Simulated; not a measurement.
# Ba2TaBiO6: scans of the energy surface, part 2 of 4

Aim: for Ba2TaBiO6, relax the cell, get the zone-centre phonons and push the atoms along a low mode and relax.

DFT PBE, scalar-relativistic, plane waves, PAW.

## 4. A run with other settings

The input, input.yaml:

```yaml
crystal:
  lattice:
    - [0.0, 4.3364469973, 4.3364469973]
    - [4.3364469973, 0.0, 4.3364469973]
    - [4.3364469973, 4.3364469973, 0.0]
  atoms:
    - { symbol: Ba, position: [0.25, 0.25, 0.25] }
    - { symbol: Ba, position: [0.75, 0.75, 0.75] }
    - { symbol: Ta, position: [0.5, 0.5, 0.5] }
    - { symbol: Bi, position: [0.0, 0.0, 0.0] }
    - { symbol: O, position: [0.2693195789, 0.7306804211, 0.7306804211] }
    - { symbol: O, position: [0.7306804211, 0.7306804211, 0.2693195789] }
    - { symbol: O, position: [0.7306804211, 0.2693195789, 0.7306804211] }
    - { symbol: O, position: [0.7306804211, 0.2693195789, 0.2693195789] }
    - { symbol: O, position: [0.2693195789, 0.2693195789, 0.7306804211] }
    - { symbol: O, position: [0.2693195789, 0.7306804211, 0.2693195789] }
basis:
  ecutwfc: 420
kpoints:
  mp_grid: { grid: [6, 6, 6] }
hamiltonian:
  xc: pbe
scf:
  occupations: { method: gaussian, width: 0.02 }
  algorithm: density_mixing
output:
  forces: true
  eigenvalues: true
  stress: true
total_charge: -1
```

Command:

```
$ dft run input.yaml --threads 2 --pin off --max-ram 5120MiB --backend cpu --events-out ev --progress --plain --runs-dir out
```

What it wrote, shortened:

```text
Warning: RAYON_NUM_THREADS=2 ignored (pool sized by the plan → 2); use --threads N
[...]
Pseudopotentials: kind: paw
Pseudopotential: Ba, paw, valence charge 10, recommended cutoff 420 eV (normal), Ba.paw
Pseudopotential: Ta, paw, valence charge 13, recommended cutoff 420 eV (normal), Ta.paw
Pseudopotential: Bi, paw, valence charge 15, recommended cutoff 420 eV (normal), Bi.paw
Pseudopotential: O, paw, valence charge 6, recommended cutoff 420 eV (normal), O.paw
[...]
  atom   5  O      0.04546987    -0.00000000     0.00000000
  atom   6  O      0.00000000    -0.00000000     0.04546987
  atom   7  O      0.00000000     0.04546987     0.00000000
  atom   8  O     -0.04546987     0.00000000     0.00000000
[...]
--- Stress (GPa, compression-positive) ---
       -0.835852      -0.000000       0.000000
        0.000000      -0.835852      -0.000000
        0.000000      -0.000000      -0.835852
  P = ⅓ Tr σ = -0.8359 GPa (-8.359 kbar)
--- Band table (eV; the first three rows and the last of 16) ---
[...]
```

It took 6.5 s on 2 threads of Arm Neoverse V1, shared host; peak memory 0.55 GiB.

## 5. A look at that input

The program finished normally. Convergence says nothing about whether the input makes sense.

The suspect setting: total_charge is -1. With this charge the calculation describes a differently charged system.

The way back: delete total_charge (the default then holds).

```tsv
run	ending	energy change	pressure (GPa)	gap (eV)	force (eV/Å)	cycles	time
step 3	converged	-	0.0	2.67	0.00	-	26 s
altered	converged	not comparable	-0.8	0.00	0.05	9	6.5 s
```

Total energies don't compare across a change of charge; the pressure goes from 0.0 to -0.8 GPa, the Fermi level moves into a band, so no gap parts filled from empty levels (it was 2.67 eV) and the largest force goes from 0.00 to 0.05 eV/Å. A charged periodic cell is neutralised by a uniform background, so its energy and pressure also depend on the cell's size.

## 6. The reference: the undisturbed cell on the scan's mesh

The input, input.yaml:

```yaml
crystal:
  lattice:
    - [0.0, 4.3364469973, 4.3364469973]
    - [4.3364469973, 0.0, 4.3364469973]
    - [4.3364469973, 4.3364469973, 0.0]
  atoms:
    - { symbol: Ba, position: [0.25, 0.25, 0.25] }
    - { symbol: Ba, position: [0.75, 0.75, 0.75] }
    - { symbol: Ta, position: [0.5, 0.5, 0.5] }
    - { symbol: Bi, position: [0.0, 0.0, 0.0] }
    - { symbol: O, position: [0.2693195789, 0.7306804211, 0.7306804211] }
    - { symbol: O, position: [0.7306804211, 0.7306804211, 0.2693195789] }
    - { symbol: O, position: [0.7306804211, 0.2693195789, 0.7306804211] }
    - { symbol: O, position: [0.7306804211, 0.2693195789, 0.2693195789] }
    - { symbol: O, position: [0.2693195789, 0.2693195789, 0.7306804211] }
    - { symbol: O, position: [0.2693195789, 0.7306804211, 0.2693195789] }
basis:
  ecutwfc: 420
kpoints:
  mp_grid: { grid: [6, 6, 6] }
hamiltonian:
  xc: pbe
scf:
  occupations: { method: gaussian, width: 0.05 }
output:
  forces: true
  stress: true
  eigenvalues: true
  write_density: true
  write_potential: true
  elf: true
  volumetric_format: npy
```

Command:

```
$ dft run input.yaml --threads 2 --pin off --max-ram 5120MiB --backend cpu --events-out ev --progress --plain --runs-dir out
```

What it wrote:

```text
Warning: RAYON_NUM_THREADS=2 ignored (pool sized by the plan → 2); use --threads N
[... 11 set-up lines as earlier in the session ...]
Crystal: 10 atoms, lattice volume = 163.092 Å³
Basis set: ecut = 420 eV, 3143 PW (Γ), exchange–correlation on 90×90×90 points (8 copies of the dense FFT grid, shifted against one another)
Bands: 52, of which v1, the nominal top of the filled ones, is band 42 counted from 1 (41 counted from 0)
[... 2 set-up lines as earlier in the session ...]
k-points: 16 of 216
[... 12 set-up lines as earlier in the session ...]
SCF iter   1: F=—  HF=-37642.845811 eV  |F-HF|=—  |Δ(HF+E_count)|=         —  Δρ=1.83e-3  dr2=5.85e-3  ethr=1.77e-3  ⟨swp⟩=9.5  Hψ=4088  notcnv=0  defer=1
preconditioner: auto → Resta (q_TF=auto, 2.443 Å⁻¹)  ε∞=4.0  [insulator: Δε(μ)=2.696 eV  Ē_g=14.147 eV  σ=0.050 eV  W_gap=1.00  n_scr=50 (ndim 8)  ℏωp=24.7 eV  f_vac=0.004  D(μ)=0.00/eV (n_scr^D=0)  ε∞_Penn≈4.0]
SCF iter   2: F=—  HF=-37642.847575 eV  |F-HF|=—  |Δ(HF+E_count)|=   1.76e-3  Δρ=1.30e-3  dr2=1.97e-3  ethr=6.97e-6  ⟨swp⟩=2.1  Hψ=1633  notcnv=0  defer=6
SCF iter   3: F=—  HF=-37642.847454 eV  |F-HF|=—  |Δ(HF+E_count)|=   1.21e-4  Δρ=5.64e-4  dr2=3.37e-4  ethr=2.35e-6  ⟨swp⟩=2.0  Hψ=1071  notcnv=0  defer=6
SCF iter   4: F=—  HF=-37642.847564 eV  |F-HF|=—  |Δ(HF+E_count)|=   1.10e-4  Δρ=1.93e-4  dr2=4.71e-5  ethr=4.01e-7  ⟨swp⟩=2.0  Hψ=1103  notcnv=0  defer=6
SCF iter   5: F=—  HF=-37642.847672 eV  |F-HF|=—  |Δ(HF+E_count)|=   1.08e-4  Δρ=4.13e-5  dr2=3.35e-6  ethr=5.61e-8  ⟨swp⟩=2.0  Hψ=1206  notcnv=0  defer=6
SCF iter   6: F=—  HF=-37642.847672 eV  |F-HF|=—  |Δ(HF+E_count)|=   1.62e-8  Δρ=1.19e-5  dr2=3.22e-7  ethr=3.99e-9  ⟨swp⟩=2.0  Hψ=1211  notcnv=0  defer=6
SCF iter   7: F=-37642.847672 eV  HF=-37642.847672 eV  |F-HF|=7.06e-10  |Δ(HF+E_count)|=   7.24e-8  Δρ=1.18e-6  dr2=2.96e-9  ethr=1.19e-10  ⟨swp⟩=15.2  Hψ=6819  notcnv=0
SCF 1 converged in 7 iterations: F = -37642.847672 eV  dr2 = 2.96e-9
SCF converged after 7 iterations
Free energy (F): -37642.847672 eV
Harris-Foulkes:  -37642.847672 eV  (|F-HF|=7.06e-10)
Internal energy: -37642.847672 eV  (E = F + TS)
E sigma→0 (E₀):  -37642.847672 eV
Fermi energy:    11.650233 eV
--- Per-component energies (eV) ---
  E_band       = -290.020356
  E_kinetic    = 2051.082395
  E_local      = -5086.883022  (includes V_loc(G=0)·N_el)
  E_nonlocal   = 979.806198
  E_hartree    = 1819.324985
  E_xc         = -1153.672275
  E_vxc        = -1190.475873  (∫ρ·V_xc dr)
  E_paw        = -30457.328393  (= ΣΔE_a)
  E_vpaw       = -682.213693  (= ΣTr[D̂ρ^β])
  E_aug_tail   = 0.014071  (compensation charges beyond the density's cutoff)
  E_ewald      = -5795.191631
  E_smearing   = -0.000000  (= −TS)
  E_closure    = -0.000000  (closes the sum)
  Σ components = -37642.847672   (vs F -37642.847672, Δ=0.00e0)
--- Forces (eV/Å), atoms counted from 1 ---
  atom   1  Ba     0.00000000    -0.00000000    -0.00000000
  atom   2  Ba     0.00000000     0.00000000     0.00000000
  atom   3  Ta     0.00000000    -0.00000000     0.00000000
  atom   4  Bi    -0.00000000    -0.00000000    -0.00000000
  atom   5  O     -0.00113713    -0.00000000    -0.00000000
  atom   6  O     -0.00000000    -0.00000000    -0.00113713
  atom   7  O      0.00000000    -0.00113713    -0.00000000
  atom   8  O      0.00113713     0.00000000    -0.00000000
  atom   9  O      0.00000000    -0.00000000     0.00113713
  atom  10  O     -0.00000000     0.00113713    -0.00000000
  max |Σ_I F_I| component: 1.31e-17 eV/Å
--- Stress (GPa, compression-positive) ---
       -0.024780      -0.000000      -0.000000
       -0.000000      -0.024780       0.000000
        0.000000      -0.000000      -0.024780
  P = ⅓ Tr σ = -0.0248 GPa (-0.248 kbar)
--- Band table (eV; the first three rows and the last of 16) ---
  k-point 0: bands = ["-57.9015", "-24.4776", "-24.4776", "-24.4776", "-16.6089", "-16.5289", "-12.1544", "-12.1544", "-12.0590", "-12.0590", "-12.0590", "-7.8246", "-6.7731", "-6.7731", "-6.6063", "-6.6063", "-6.6063", "-2.0273", "-2.0273", "-2.0273", "-1.7335", "-1.7335", "-1.7335", "-0.0343", "6.0131", "6.0131", "6.0448", "6.0448", "6.0448", "6.3882", "6.3882", "6.3882", "8.1679", "8.1679", "8.1679", "8.4643", "8.5100", "8.5100", "8.5100", "9.0825", "9.0825", "9.0825", "13.4690", "13.4690", "13.4690", "13.5856", "13.5856", "13.6290", "13.6290", "13.6290", "14.8732", "16.4913"]
  k-point 1: bands = ["-57.9015", "-24.4777", "-24.4776", "-24.4776", "-16.6023", "-16.5335", "-12.1536", "-12.1536", "-12.0589", "-12.0589", "-12.0585", "-7.7859", "-6.8958", "-6.8958", "-6.7255", "-6.4843", "-6.4843", "-1.9896", "-1.9896", "-1.9361", "-1.7341", "-1.7341", "-1.6879", "0.1107", "5.4070", "5.4070", "5.6264", "6.2843", "6.3617", "6.3617", "6.7219", "6.7219", "7.8900", "8.0383", "8.0383", "8.2153", "8.5077", "8.5077", "8.9582", "8.9582", "9.0241", "9.2345", "13.2846", "13.4117", "13.4117", "13.8721", "13.8721", "13.9119", "13.9119", "13.9956", "15.2794", "16.4241"]
  k-point 2: bands = ["-57.9015", "-24.4779", "-24.4776", "-24.4776", "-16.5855", "-16.5463", "-12.1519", "-12.1519", "-12.0587", "-12.0587", "-12.0574", "-7.6695", "-7.0267", "-7.0267", "-6.9955", "-6.3548", "-6.3548", "-1.9006", "-1.9006", "-1.7476", "-1.7476", "-1.7403", "-1.6042", "0.4174", "4.9333", "4.9760", "4.9760", "6.1049", "6.3078", "6.3078", "7.3095", "7.3095", "7.3175", "7.8151", "7.8151", "8.3389", "8.5144", "8.5144", "8.7083", "8.7083", "8.8787", "9.9829", "13.0940", "13.3041", "13.3041", "14.3295", "14.3295", "14.6575", "14.6990", "14.6990", "15.7506", "16.1450"]
  k-point 15: bands = ["-57.9015", "-24.4779", "-24.4777", "-24.4777", "-16.5693", "-16.5575", "-12.1579", "-12.1525", "-12.0584", "-12.0579", "-12.0570", "-7.5946", "-7.3276", "-6.9007", "-6.6677", "-6.6218", "-6.4738", "-1.7565", "-1.7481", "-1.6934", "-1.6734", "-1.6443", "-1.6073", "0.2412", "4.9544", "5.6235", "5.8681", "6.0553", "6.2264", "6.3183", "6.5783", "6.7889", "7.3549", "7.7168", "7.7520", "7.7569", "7.9898", "8.0531", "8.2766", "8.5478", "8.8946", "9.2012", "13.4150", "13.8379", "14.3671", "14.4472", "15.1337", "15.2221", "15.3941", "15.7789", "15.8877", "16.1202"]
```

Wall time 7.1 s (2 threads of Arm Neoverse V1, shared host); peak memory 0.54 GiB.

The maps below are laid out on this run's own conventional cell (a, b, c = 8.673, 8.673, 8.673 Å).

Density in a lattice plane of the grid's cell (edges 8.67 and 8.67 Å, at 0.000 of the third edge), which holds Ta and Bi and O.

Ten even steps from '0' (0.02 e/Å³) to '9' (8.19 e/Å³):
```
651001441014541014410015
110000000001110000000001
000000000001110000000000
210000000014741000000001
851000000015851000000015
741000000001210000000014
110000000000000000000001
110000000001110000000001
541014410015651001441014
352138830037973003883125
541014410015651001441014
110000000001110000000001
110000000000000000000001
741000000001210000000014
851000000015851000000015
210000000014741000000001
000000000001110000000000
110000000001110000000001
651001441014541014410015
973003883125352138830037
```
Columns run along the first of these edges and rows up along the second, over one cell in 24 and 20 even steps from the bottom left corner. Atoms in the plane (fractional): Ta at (0.00, 0.50), Ta at (0.50, 0.00), Bi at (0.00, 0.00), Bi at (0.50, 0.50), O at (0.23, 0.50), O at (0.73, 0.00), O at (0.00, 0.73), O at (0.50, 0.23), O at (0.27, 0.00), O at (0.77, 0.50), O at (0.00, 0.27), O at (0.50, 0.77).

ELF in the same plane.

Values, 12 rows by 12 columns:
```
0.39 0.39 0.28 0.80 0.63 0.18 0.59 0.18 0.62 0.80 0.28 0.39
0.47 0.28 0.05 0.13 0.07 0.63 0.78 0.62 0.06 0.13 0.04 0.28
0.39 0.80 0.13 0.01 0.13 0.80 0.39 0.80 0.13 0.01 0.13 0.80
0.78 0.63 0.07 0.13 0.05 0.28 0.47 0.28 0.04 0.13 0.06 0.62
0.59 0.18 0.63 0.80 0.28 0.39 0.39 0.39 0.28 0.80 0.62 0.18
0.00 0.59 0.78 0.39 0.47 0.39 0.62 0.39 0.47 0.39 0.78 0.59
0.59 0.18 0.62 0.80 0.28 0.39 0.39 0.39 0.28 0.80 0.63 0.18
0.78 0.62 0.06 0.13 0.04 0.28 0.47 0.28 0.05 0.13 0.07 0.63
0.39 0.80 0.13 0.01 0.13 0.80 0.39 0.80 0.13 0.01 0.13 0.80
0.47 0.28 0.04 0.13 0.06 0.62 0.78 0.63 0.07 0.13 0.05 0.28
0.39 0.39 0.28 0.80 0.62 0.18 0.59 0.18 0.63 0.80 0.28 0.39
0.62 0.39 0.47 0.39 0.78 0.59 0.00 0.59 0.78 0.39 0.47 0.39
```
Columns run along the first of these edges and rows up along the second, over one cell in 12 and 12 even steps from the bottom left corner. Atoms in the plane (fractional): Ta at (0.00, 0.50), Ta at (0.50, 0.00), Bi at (0.00, 0.00), Bi at (0.50, 0.50), O at (0.23, 0.50), O at (0.73, 0.00), O at (0.00, 0.73), O at (0.50, 0.23), O at (0.27, 0.00), O at (0.77, 0.50), O at (0.00, 0.27), O at (0.50, 0.77).

Both are smooth fields of the valence electrons: close to the nuclei they are not physical.

The highest ELF values outside the cores: 0.83 in the shell around O, 0.6 Å from O.

The reference gives a free energy of -37642.8477 eV, pressure -0.02 GPa, largest force 0.001 eV/Å and gap on the mesh 2.67 eV.

## 7. Zone-centre phonons by finite displacements

input.yaml: that of step 6 with these lines changed.

```diff
@@ -25,8 +25,8 @@
 output:
-  forces: true
-  stress: true
   eigenvalues: true
-  write_density: true
-  write_potential: true
-  elf: true
-  volumetric_format: npy
+phonons:
+  method: fd
+  supercell: [1, 1, 1]
+  amplitude: 0.02
+  eigenvectors: true
+  dielectric: false
```

Command:

```
$ dft run input.yaml --threads 2 --pin off --max-ram 5120MiB --backend cpu --events-out ev --progress --plain --runs-dir out
```

What it wrote, shortened:

```text
Warning: RAYON_NUM_THREADS=2 ignored (pool sized by the plan → 2); use --threads N
[...]
[... 5 set-up lines as earlier in the session ...]
[...]
  Γ frequencies (cm⁻¹): -132.45 -132.45 -132.45 -30.54 -30.54 -30.54 0.00 0.00 0.00 67.44 67.44 67.44 112.32 112.32 112.32 127.48 127.48 127.48 218.96 218.96 218.96 331.49 331.49 331.49 404.02 404.02 404.02 545.78 545.78 774.28
  density of states and harmonic sums: on the 12×12×12 q-mesh, interpolated from the force constants of a 1×1×1 supercell (no non-analytic term)
  largest difference from the sums on the solved wave vectors: F 6.35e-1 eV, S 8.99e-4 and C_V 2.64e-4 eV/K
[...]
```

Run time: 1.9 min. Hardware: 2 threads of Arm Neoverse V1, shared host; peak memory 0.77 GiB.

Wavenumbers in cm⁻¹, from the file of eigenvectors (i: imaginary; no LO–TO term): 1: 132i, 2: 132i, 3: 132i, 4: 31i, 5: 31i, 6: 31i, 7: 0, 8: 0, 9: 0, 10: 67, 11: 67, 12: 67, 13: 112, 14: 112, 15: 112, 16: 127, 17: 127, 18: 127, 19: 219, 20: 219, 21: 219, 22: 331, 23: 331, 24: 331, 25: 404, 26: 404, 27: 404, 28: 546, 29: 546, 30: 774. Three modes near zero are the rigid translations.

## 8. Breaking the symmetry

The atoms are moved along a mode of 132i cm⁻¹:

```tsv
atom	ux (Å)	uy (Å)	uz (Å)
Ba1	0.000	0.000	0.000
Ba2	0.000	0.000	0.000
Ta3	0.000	0.000	0.000
Bi4	0.000	0.000	0.000
O5	0.000	-0.150	0.000
O6	0.000	0.000	0.000
O7	0.150	0.000	0.000
O8	0.000	0.150	0.000
O9	0.000	0.000	0.000
O10	-0.150	0.000	0.000
```

(Part 2 of 4 ends here.)
